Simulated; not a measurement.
# TiRh: energy against the total moment, part 2 of 4

Aim: map the energy of TiRh against its total spin moment, held by a constraint, beside free and non-magnetic runs and runs in a field. Methods of the runs shown: PAW.

DFT r²SCAN; a database cell (COD). Earlier steps stand in the parts before.

### 3 No spin polarisation, PAW

File input.yaml:

```yaml
crystal:
  lattice:
    - [2.988, 0.0, 0.0]
    - [0.0, 2.988, 0.0]
    - [0.0, 0.0, 3.35]
  atoms:
    - { symbol: Ti, position: [0.5, 0.5, 0.5] }
    - { symbol: Rh, position: [0.0, 0.0, 0.0] }
kpoints:
  mp_grid: { grid: [11, 11, 10] }
scf:
  occupations: { method: fermi_dirac, width: 0.05 }
  lower_state_search: "off"
hamiltonian:
  xc: r2scan
  pseudopotentials: { kind: paw }
output:
  forces: true
  stress: true
  eigenvalues: true
  populations: true
  dos: { projected: true, de: 0.1, e_range: [-8, 5] }
```

On the command line:

```
$ dft run input.yaml --threads 1 --pin off --max-ram 3072MiB --backend cpu --events-out ev --progress --plain --runs-dir out
```

The log of the run:

```text
Engine: dft
Pseudopotentials: kind: paw
Pseudopotential: Ti, paw, valence charge 12, recommended cutoff 500 eV (meta_gga)
Pseudopotential: Rh, paw, valence charge 17, recommended cutoff 500 eV (meta_gga)
Functional definition: r2SCAN
  parameter k0 = 0.174
  parameter k1 = 0.065
  parameter a1 = 4.9479
  exchange = r2scan_x(k0 = k0, k1 = k1, a1 = a1)
  correlation = r2scan_c
Crystal: 2 atoms, lattice volume = 29.909 Å³
Basis set: ecut = 500 eV, 757 PW (Γ), exchange–correlation on 96×96×100 points (64 copies of the dense FFT grid, shifted against one another)
Bands: 19, of which v1, the nominal top of the filled ones, is band 15 counted from 1 (14 counted from 0)
Symmetry: 16 space group operations
Space group: P4/mmm (ITA 123), of the structure as read, at distance tolerance 3.1e-5 Å
k-points: 126 of 1210
Non-local potential: Ti, projectors of the file, l = 0: 3, l = 1: 2, l = 2: 3, l = 3: 1
Non-local potential: Rh, projectors of the file, l = 0: 3, l = 1: 2, l = 2: 2, l = 3: 1
PAW form: soft (Blöchl's): semilocal exchange-correlation on the pseudo side does not see the compensation charge
PAW frozen core: Ti, regenerated for the run's functional (the file was generated under x = pbe(κ = 0.804, μ = 0.2195149727645171), c = pbe(β = 0.06672455060314922))
PAW frozen core: Rh, regenerated for the run's functional (the file was generated under x = pbe(κ = 0.804, μ = 0.2195149727645171), c = pbe(β = 0.06672455060314922))
PAW one-centre angular grid: Ti, 590 points (default); XC on 160 Gauss nodes
PAW one-centre angular grid: Rh, 590 points (default); XC on 160 Gauss nodes
Initial density: superposition of atomic densities (neutral atoms: chi_scale 0, normalization atom), corrected by the library's trained network
Initial wavefunctions: pseudopotential atomic-orbital guess
Functional: x = r2scan, c = r2scan; τ floored in thin density (d = 2e-4 eV/Å³)
SCF iter   1: F=-8920.932727 eV  HF=-8921.261897 eV  |F-HF|=3.29e-1  |Δ(HF+E_count)|=         —  Δρ=2.83e-2  dr2=3.91e-1  dr2_τ=2.73e-2  ethr=1.77e-3  ⟨swp⟩=4.6  Hψ=10028  notcnv=0
preconditioner: auto → none  [metal: Δε(μ)=0.004 eV  Ē_g=5.141 eV  σ=0.050 eV  W_gap=0.02  n_scr=6 (ndim 8)  ℏωp=24.5 eV  f_vac=0.000  D(μ)=2.03/eV (n_scr^D=18)  sad-step TF]
SCF iter   2: F=-8921.123186 eV  HF=-8921.254391 eV  |F-HF|=1.31e-1  |Δ(HF+E_count)|=   7.51e-3  Δρ=2.14e-2  dr2=1.59e-1  dr2_τ=3.00e-2  ethr=1.35e-3  ⟨swp⟩=2.0  Hψ=4374  notcnv=0
SCF iter   3: F=-8921.243719 eV  HF=-8921.244598 eV  |F-HF|=8.79e-4  |Δ(HF+E_count)|=   9.79e-3  Δρ=3.77e-3  dr2=3.41e-3  dr2_τ=2.23e-4  ethr=5.50e-4  ⟨swp⟩=2.1  Hψ=3566  notcnv=0
SCF iter   4: F=-8921.242975 eV  HF=-8921.245504 eV  |F-HF|=2.53e-3  |Δ(HF+E_count)|=   9.06e-4  Δρ=3.57e-3  dr2=3.65e-3  dr2_τ=3.55e-4  ethr=1.17e-5  ⟨swp⟩=2.0  Hψ=3621  notcnv=0
SCF iter   5: F=-8921.245609 eV  HF=-8921.245587 eV  |F-HF|=2.11e-5  |Δ(HF+E_count)|=   8.37e-5  Δρ=5.11e-4  dr2=1.78e-5  dr2_τ=3.77e-6  ethr=1.17e-5  ⟨swp⟩=2.5  Hψ=3885  notcnv=0
SCF iter   6: F=-8921.245613 eV  HF=-8921.245612 eV  |F-HF|=3.87e-7  |Δ(HF+E_count)|=   2.49e-5  Δρ=9.22e-5  dr2=9.01e-7  dr2_τ=7.82e-8  ethr=6.13e-8  ⟨swp⟩=2.0  Hψ=4227  notcnv=0
SCF iter   7: F=-8921.245613 eV  HF=-8921.245613 eV  |F-HF|=3.05e-8  |Δ(HF+E_count)|=   7.08e-7  Δρ=2.12e-5  dr2=4.13e-8  dr2_τ=4.73e-9  ethr=3.45e-10  ⟨swp⟩=5.4  Hψ=10582  notcnv=0
SCF 1 converged in 7 iterations: F = -8921.245613 eV  dr2 = 4.13e-8
SCF converged after 7 iterations
Free energy (F): -8921.245613 eV
Harris-Foulkes:  -8921.245613 eV  (|F-HF|=3.05e-8)
Internal energy: -8921.228344 eV  (E = F + TS)
E sigma→0 (E₀):  -8921.236979 eV
Entropy (-TS):   -0.017269 eV (-8.634 meV/atom)
Fermi energy:    18.469437 eV
--- Per-component energies (eV) ---
  E_band       = -290.690339
  E_kinetic    = 845.764985
  E_local      = -2472.551586  (includes V_loc(G=0)·N_el)
  E_nonlocal   = 360.944295
  E_hartree    = 923.456146
  E_xc         = -310.640717
  E_vxc        = -448.810881  (∫ρ·V_xc dr)
  E_paw        = -4660.240083  (= ΣΔE_a)
  E_vpaw       = -453.776527  (= ΣTr[D̂ρ^β])
  E_aug_tail   = 0.000750  (compensation charges beyond the density's cutoff)
  E_vtau       = 30.826871  (kinetic-family band-sum trace: ∫τ·v_τ [+ j·A + Jᵃ·Aᵃ] dr)
  E_ewald      = -3607.338717
  E_core_change = -0.623417  (= ΣΔE_core)
  E_smearing   = -0.017269  (= −TS)
  E_closure    = -0.000000  (closes the sum)
  Σ components = -8921.245613   (vs F -8921.245613, Δ=0.00e0)
--- Forces (eV/Å), atoms counted from 1 ---
  atom   1  Ti     0.00000000    -0.00000000     0.00000000
  atom   2  Rh    -0.00000000     0.00000000     0.00000000
  max |Σ_I F_I| component: 4.42e-29 eV/Å
--- Stress (GPa, compression-positive) ---
       -3.933383       0.000000       0.000000
        0.000000      -3.933383       0.000000
        0.000000       0.000000      -1.354337
  P = ⅓ Tr σ = -3.0737 GPa (-30.737 kbar)
--- Band table (eV; the first three rows and the last of 126) ---
  k-point 0: bands = ["-62.7337", "-41.5199", "-29.7935", "-29.7705", "-29.7705", "-16.6448", "-16.5424", "-16.5424", "10.5858", "12.9925", "13.1424", "15.8568", "15.8568", "16.5342", "18.8266", "19.7704", "21.0690", "21.1306", "21.1306"]
  k-point 1: bands = ["-62.7335", "-41.5196", "-29.7965", "-29.7700", "-29.7700", "-16.6560", "-16.5427", "-16.5427", "10.7608", "13.0941", "13.2132", "15.8655", "15.8655", "16.5675", "18.6884", "19.7415", "20.9092", "20.9092", "21.0140"]
  k-point 2: bands = ["-62.7329", "-41.5187", "-29.8041", "-29.7687", "-29.7687", "-16.6855", "-16.5435", "-16.5435", "11.2614", "13.3742", "13.4143", "15.8930", "15.8930", "16.6583", "18.3149", "19.6097", "20.3904", "20.3904", "20.8668"]
  k-point 125: bands = ["-62.7104", "-41.4541", "-29.8934", "-29.8931", "-29.8033", "-16.7944", "-16.7936", "-16.6969", "13.9124", "14.2850", "14.3310", "16.3883", "16.6344", "16.7063", "17.3844", "18.1895", "20.8223", "21.2966", "26.6665"]
--- Löwdin populations: 2 sites ---
  site symbol       q [e]
     0     Ti     11.5837
     1     Rh     17.1595
  spilling = 0.008857 (of n_electrons = 29.000000)
```

Run time: 12 s. Hardware: 1 thread of Arm Neoverse V1, shared host; peak memory 0.42 GiB.

Read from it: pressure -3.07 GPa; no gap.

States per cell, counted by energy window (eV from the Fermi level, on a grid of 0.10 eV):

| from | to | total | Rh 4d | Ti 3d |
| --- | --- | --- | --- | --- |
| -8 | -7 | 0.06 | 0.00 | 0.00 |
| -7 | -6 | 0.21 | 0.01 | 0.00 |
| -6 | -5 | 1.05 | 0.46 | 0.14 |
| -5 | -4 | 3.28 | 2.31 | 0.58 |
| -4 | -3 | 3.09 | 2.41 | 0.52 |
| -3 | -2 | 3.02 | 2.27 | 0.49 |
| -2 | -1 | 1.08 | 0.45 | 0.37 |
| -1 | 0 | 1.06 | 0.34 | 0.54 |
| 0 | 1 | 3.17 | 0.74 | 2.23 |
| 1 | 2 | 2.89 | 0.45 | 2.22 |
| 2 | 3 | 2.47 | 0.32 | 2.03 |

### 4 Total moment held at 0 μB, PAW

Changes to input.yaml since step 3:

```diff
@@ -8,2 +8,6 @@
     - { symbol: Rh, position: [0.0, 0.0, 0.0] }
+magnetization:
+  spin_polarized: true
+  initial_magnetization: 0.0
+  spin_locking: { lock_magnetization: hard }
 kpoints:
@@ -20,3 +24,5 @@
   eigenvalues: true
-  populations: true
-  dos: { projected: true, de: 0.1, e_range: [-8, 5] }
+  write_density: true
+  write_potential: true
+  elf: true
+  volumetric_format: npy
```

On the command line:

```
$ dft run input.yaml --threads 1 --pin off --max-ram 3072MiB --backend cpu --events-out ev --progress --plain --runs-dir out
```

The log of the run, cut to the lines that bear on the results:

```text
Warning: output.stress: scf.convergence.dr2_threshold = 1e-7 eV (the SCF's general default) is looser than the 2e-10 eV advised for a printed stress (1e-10 eV for each atom of the cell: 2). What an SCF threshold leaves in a stress goes as its square root, and in the free energy as the [...]
[... 4 set-up lines as earlier in the session ...]
[...]
Crystal: 2 atoms, lattice volume = 29.909 Å³
[...]
--- Forces (eV/Å), atoms counted from 1 ---
  atom   1  Ti     0.00000000    -0.00000000     0.00000000
  atom   2  Rh    -0.00000000    -0.00000000     0.00000000
[...]
--- Stress (GPa, compression-positive) ---
       -3.933670       0.000000       0.000000
        0.000000      -3.933670       0.000000
        0.000000       0.000000      -1.354449
  P = ⅓ Tr σ = -3.0739 GPa (-30.739 kbar)
--- Band table (eV; the first three rows and the last of 252) ---
  k-point 0 ↑: bands = ["-62.7337", "-41.5200", "-29.7935", "-29.7704", "-29.7704", "-16.6448", "-16.5424", "-16.5424", "10.5858", "12.9924", "13.1424", "15.8568", "15.8568", "16.5342", "18.8264", "19.7703", "21.0691", "21.1307", "21.1307"]
[...]
```

Wall time 18 s (1 thread of Arm Neoverse V1, shared host); peak memory 0.47 GiB.

Read from it: total moment 0.00 μB; site moments Ti1 0.00, Rh2 0.00 μB; pressure -3.07 GPa; no gap.

Density in a lattice plane of the grid's cell (edges 2.99 and 3.35 Å, at 0.000 of the third edge), which holds Rh.

Ten even steps from ' ' (0.18 e/Å³) to '@' (15.04 e/Å³):
```
@@%%##++--::                      ::--++##%%
****++==::..                      ..::==++**
====--::....                      ....::--==
::::....                              ....::
..                                          
                                            
                                            
                                            
                                            
                                            
                                            
                                            
                                            
                                            
..                                          
::::....                              ....::
====--::....                      ....::--==
****++==::..                      ..::==++**
@@%%##++--::                      ::--++##%%
@@@@##++--::..                  ..::--++##@@
```
Columns run along the first of these edges and rows up along the second, over one cell in 22 and 20 even steps from the bottom left corner. Atoms in the plane (fractional): Rh at (0.00, 0.00).

ELF in the same plane.

Ten even steps from '0' (0.21) to '9' (0.77):
```
9999752000121000257999
9998742001222100247899
8877531001232100135778
6654321112333211123456
3322111123343321111223
0000111233333332111000
0001122333333333221100
1111222222212222222111
1222232221101122232222
2222332211000112233222
1222232221101122232222
1111222222212222222111
0001122333333333221100
0000111233333332111000
3322111123343321111223
6654321112333211123456
8877531001232100135778
9998742001222100247899
9999752000121000257999
9999853000121000358999
```
Columns run along the first of these edges and rows up along the second, over one cell in 22 and 20 even steps from the bottom left corner. Atoms in the plane (fractional): Rh at (0.00, 0.00).

Both are smooth fields of the valence electrons: close to the nuclei they are not physical.

### 5 Total moment held at 0.1 μB, PAW

File input.yaml:

```yaml
crystal:
  lattice:
    - [2.988, 0.0, 0.0]
    - [0.0, 2.988, 0.0]
    - [0.0, 0.0, 3.35]
  atoms:
    - { symbol: Ti, position: [0.5, 0.5, 0.5], spin: 0.05 }
    - { symbol: Rh, position: [0.0, 0.0, 0.0], spin: 0.05 }
magnetization:
  spin_polarized: true
  initial_magnetization: 0.1
  spin_locking: { lock_magnetization: hard }
kpoints:
  mp_grid: { grid: [11, 11, 10] }
scf:
  occupations: { method: fermi_dirac, width: 0.05 }
  lower_state_search: "off"
hamiltonian:
  xc: r2scan
  pseudopotentials: { kind: paw }
output:
  forces: true
  stress: true
  eigenvalues: true
```

On the command line:

```
$ dft run input.yaml --threads 1 --pin off --max-ram 3072MiB --backend cpu --events-out ev --progress --plain --runs-dir out
```

The log of the run, cut to the lines that bear on the results:

```text
Warning: This run holds its total moment fixed (magnetization.spin_locking.lock_magnetization: hard) and mixes its density by anderson or broyden (scf.mixing.algorithm, typed or taken by auto). Slabs with a fixed moment have converged under broyden above another state at the same moment, [...]
Warning: output.stress: scf.convergence.dr2_threshold = 1e-7 eV (the SCF's general default) is looser than the 2e-10 eV advised for a printed stress (1e-10 eV for each atom of the cell: 2). What an SCF threshold leaves in a stress goes as its square root, and in the free energy as the [...]
[... 2 set-up lines as earlier in the session ...]
[...]
E sigma→0 (E₀):  -8921.236484 eV
Entropy (-TS):   -0.017262 eV (-8.631 meV/atom)
Fermi energy:    18.466007 (↑ 18.476102, ↓ 18.455913) eV
[...]
--- Forces (eV/Å), atoms counted from 1 ---
  atom   1  Ti     0.00000000     0.00000000     0.00000000
  atom   2  Rh    -0.00000000     0.00000000     0.00000000
[...]
--- Stress (GPa, compression-positive) ---
       -3.909026       0.000000       0.000000
        0.000000      -3.909026       0.000000
        0.000000       0.000000      -1.316973
  P = ⅓ Tr σ = -3.0450 GPa (-30.450 kbar)
--- Band table (eV; the first three rows and the last of 252) ---
  k-point 0 ↑: bands = ["-62.7404", "-41.5646", "-29.7964", "-29.7795", "-29.7795", "-16.6871", "-16.5891", "-16.5891", "10.5751", "12.9814", "13.1175", "15.8479", "15.8479", "16.5343", "18.7653", "19.7393", "21.0457", "21.0887", "21.0887"]
[...]
```

Wall time 39 s (1 thread of Arm Neoverse V1, shared host); peak memory 0.48 GiB.

Read from it: total moment 0.10 μB; site moments Ti1 0.07, Rh2 0.01 μB; pressure -3.05 GPa; no gap.

### 6 Total moment held at 0.3 μB, PAW

Changes to input.yaml since step 5:

```diff
@@ -6,7 +6,7 @@
   atoms:
-    - { symbol: Ti, position: [0.5, 0.5, 0.5], spin: 0.05 }
-    - { symbol: Rh, position: [0.0, 0.0, 0.0], spin: 0.05 }
+    - { symbol: Ti, position: [0.5, 0.5, 0.5], spin: 0.15 }
+    - { symbol: Rh, position: [0.0, 0.0, 0.0], spin: 0.15 }
 magnetization:
   spin_polarized: true
-  initial_magnetization: 0.1
+  initial_magnetization: 0.3
   spin_locking: { lock_magnetization: hard }
```

On the command line:

```
$ dft run input.yaml --threads 1 --pin off --max-ram 3072MiB --backend cpu --events-out ev --progress --plain --runs-dir out
```

The log of the run, cut to the lines that bear on the results:

```text
Warning: This run holds its total moment fixed (magnetization.spin_locking.lock_magnetization: hard) and mixes its density by anderson or broyden (scf.mixing.algorithm, typed or taken by auto). Slabs with a fixed moment have converged under broyden above another state at the same moment, [...]
Warning: output.stress: scf.convergence.dr2_threshold = 1e-7 eV (the SCF's general default) is looser than the 2e-10 eV advised for a printed stress (1e-10 eV for each atom of the cell: 2). What an SCF threshold leaves in a stress goes as its square root, and in the free energy as the [...]
[... 2 set-up lines as earlier in the session ...]
[...]
E sigma→0 (E₀):  -8921.231369 eV
Entropy (-TS):   -0.017944 eV (-8.972 meV/atom)
Fermi energy:    18.443049 (↑ 18.483149, ↓ 18.402948) eV
[...]
--- Forces (eV/Å), atoms counted from 1 ---
  atom   1  Ti     0.00000000     0.00000000     0.00000000
  atom   2  Rh     0.00000000     0.00000000     0.00000000
[...]
--- Stress (GPa, compression-positive) ---
       -3.749431       0.000000       0.000000
        0.000000      -3.749431       0.000000
        0.000000       0.000000      -1.147386
  P = ⅓ Tr σ = -2.8821 GPa (-28.821 kbar)
--- Band table (eV; the first three rows and the last of 252) ---
  k-point 0 ↑: bands = ["-62.7475", "-41.6404", "-29.8024", "-29.7883", "-29.7883", "-16.7578", "-16.6702", "-16.6702", "10.5501", "12.9569", "13.0753", "15.8341", "15.8341", "16.5385", "18.6537", "19.6821", "21.0063", "21.0185", "21.0185"]
[...]
```

It took 38 s on 1 thread of Arm Neoverse V1, shared host; peak memory 0.48 GiB.

Result: total moment 0.30 μB; site moments Ti1 0.21, Rh2 0.04 μB; pressure -2.88 GPa; no gap.

### 7 Total moment held at 0.6 μB, PAW

Changes to input.yaml since step 6:

```diff
@@ -6,7 +6,7 @@
   atoms:
-    - { symbol: Ti, position: [0.5, 0.5, 0.5], spin: 0.15 }
-    - { symbol: Rh, position: [0.0, 0.0, 0.0], spin: 0.15 }
+    - { symbol: Ti, position: [0.5, 0.5, 0.5], spin: 0.3 }
+    - { symbol: Rh, position: [0.0, 0.0, 0.0], spin: 0.3 }
 magnetization:
   spin_polarized: true
-  initial_magnetization: 0.3
+  initial_magnetization: 0.6
   spin_locking: { lock_magnetization: hard }
```

On the command line:

```
$ dft run input.yaml --threads 1 --pin off --max-ram 3072MiB --backend cpu --events-out ev --progress --plain --runs-dir out
```

The log of the run, cut to the lines that bear on the results:

```text
Warning: This run holds its total moment fixed (magnetization.spin_locking.lock_magnetization: hard) and mixes its density by anderson or broyden (scf.mixing.algorithm, typed or taken by auto). Slabs with a fixed moment have converged under broyden above another state at the same moment, [...]
Warning: output.stress: scf.convergence.dr2_threshold = 1e-7 eV (the SCF's general default) is looser than the 2e-10 eV advised for a printed stress (1e-10 eV for each atom of the cell: 2). What an SCF threshold leaves in a stress goes as its square root, and in the free energy as the [...]
[... 2 set-up lines as earlier in the session ...]
[...]
E sigma→0 (E₀):  -8921.210921 eV
Entropy (-TS):   -0.019800 eV (-9.900 meV/atom)
Fermi energy:    18.400177 (↑ 18.489628, ↓ 18.310727) eV
[...]
--- Forces (eV/Å), atoms counted from 1 ---
  atom   1  Ti     0.00000000     0.00000000     0.00000000
  atom   2  Rh    -0.00000000    -0.00000000     0.00000000
[...]
--- Stress (GPa, compression-positive) ---
       -3.160361       0.000000       0.000000
        0.000000      -3.160361       0.000000
        0.000000       0.000000      -1.358241
  P = ⅓ Tr σ = -2.5597 GPa (-25.597 kbar)
--- Band table (eV; the first three rows and the last of 252) ---
  k-point 0 ↑: bands = ["-62.7708", "-41.7042", "-29.8427", "-29.8067", "-29.8067", "-16.8222", "-16.7400", "-16.7400", "10.5134", "12.8934", "13.0158", "15.8129", "15.8129", "16.5409", "18.5080", "19.5863", "20.9646", "20.9646", "20.9893"]
[...]
```

Wall time 36 s (1 thread of Arm Neoverse V1, shared host); peak memory 0.48 GiB.

Result: total moment 0.60 μB; site moments Ti1 0.40, Rh2 0.10 μB; pressure -2.56 GPa; no gap.

(Part 2 of 4 ends here.)
